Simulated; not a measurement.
**The first electron to leave Co**

Aim: remove one electron from each of the outer sub-shells of Co ([Ar] 3d8 4s1) in turn, let the ion relax, and find the cheapest removal. The parent's configuration is the lowest that an earlier search found at this level.

The numbers are computed with a radial shooting solver on a logarithmic mesh, Libxc functionals (scalar-relativistic Kohn-Sham, BLYP, spin-polarised, spherical densities, finite nucleus; open shells are filled with parallel spins first), except any that are marked as measured or tabulated.

5 further runs of the same task are left out: 5 set aside as unsound or not needed.

## (1) The system

| Property | Result |
| --- | --- |
| element | cobalt (Z = 27) |
| charge | 0 |
| electrons | 27 |
| configuration | [Ar] 3d8 4s1 |
| nuclear rms radius | 3.7875 fm |

Outer shells as boxes (Hund's rule):

Co
```
[Ar] core
3d [↑↓][↑↓][↑↓][↑ ][↑ ]
4s [↑ ]
```

## (2) The parent, Co

Input:

```text
Z 27
configuration [Ar] 3d8 4s1
relativity scalar-relativistic
functional b88,lyp
spin polarised
nucleus finite rms 3.7875 fm
c 137.035999084
```

## (3) Remove 3d: [Ar] 3d7 4s1

Settings, as their differences from step 2:

```diff
@@ -1,3 +1,3 @@
 Z 27
-configuration [Ar] 3d8 4s1
+configuration [Ar] 3d7 4s1
 relativity scalar-relativistic
```

## (4) Remove 4s: [Ar] 3d8

Settings, as their differences from step 3:

```diff
@@ -1,3 +1,3 @@
 Z 27
-configuration [Ar] 3d7 4s1
+configuration [Ar] 3d8
 relativity scalar-relativistic
```

## (5) Remove 3p: [Ne] 3s2 3p5 3d8 4s1

Settings, as their differences from step 4:

```diff
@@ -1,3 +1,3 @@
 Z 27
-configuration [Ar] 3d8
+configuration [Ne] 3s2 3p5 3d8 4s1
 relativity scalar-relativistic
```

## (6) Remove 3s: [Ne] 3s1 3p6 3d8 4s1

Input:

```text
Z 27
configuration [Ne] 3s1 3p6 3d8 4s1
relativity scalar-relativistic
functional b88,lyp
spin polarised
nucleus finite rms 3.7875 fm
c 137.035999084
```

## (7) Ion rearranged (move 3d to 4p after a removal): [Ar] 3d7 4p1

Input:

```text
Z 27
configuration [Ar] 3d7 4p1
relativity scalar-relativistic
functional b88,lyp
spin polarised
nucleus finite rms 3.7875 fm
c 137.035999084
```

Q: Predict the outcome of this session. Wanted: for each run, case; final configuration; Δ-SCF; −ε of the level emptied.

As calculated:

```csv
case,final configuration,Δ-SCF (eV),−ε of the level emptied (eV)
remove 4s,[Ar] 3d8,8.067,4.733
remove 3d,[Ar] 3d7 4s1,8.713,3.079
ion rearranged (move 3d to 4p after a removal),[Ar] 3d7 4p1,14.265,-
remove 3p,[Ne] 3s2 3p5 3d8 4s1,65.983,59.592
remove 3s,[Ne] 3s1 3p6 3d8 4s1,102.59,96.118
```

**Reading.** The 4s electron leaves first, at 8.067 eV; the next cheapest, 3d, costs 8.713 eV. The highest eigenvalue of the parent belongs to 3d down, so the eigenvalues alone would have pointed elsewhere. NIST lists 7.881 eV (measured); its ground configuration differs from the one found lowest here for the parent. Open shells are spherical and high-spin; term and fine-structure splittings are not resolved.

**Sources of the measured values.**

From NIST: ionisation energy of Co 7.88101 eV.

Run times: 6 timed runs behind this took 0.14 to 0.15 s of wall time each (median 0.15 s), on one thread (processor not recorded).
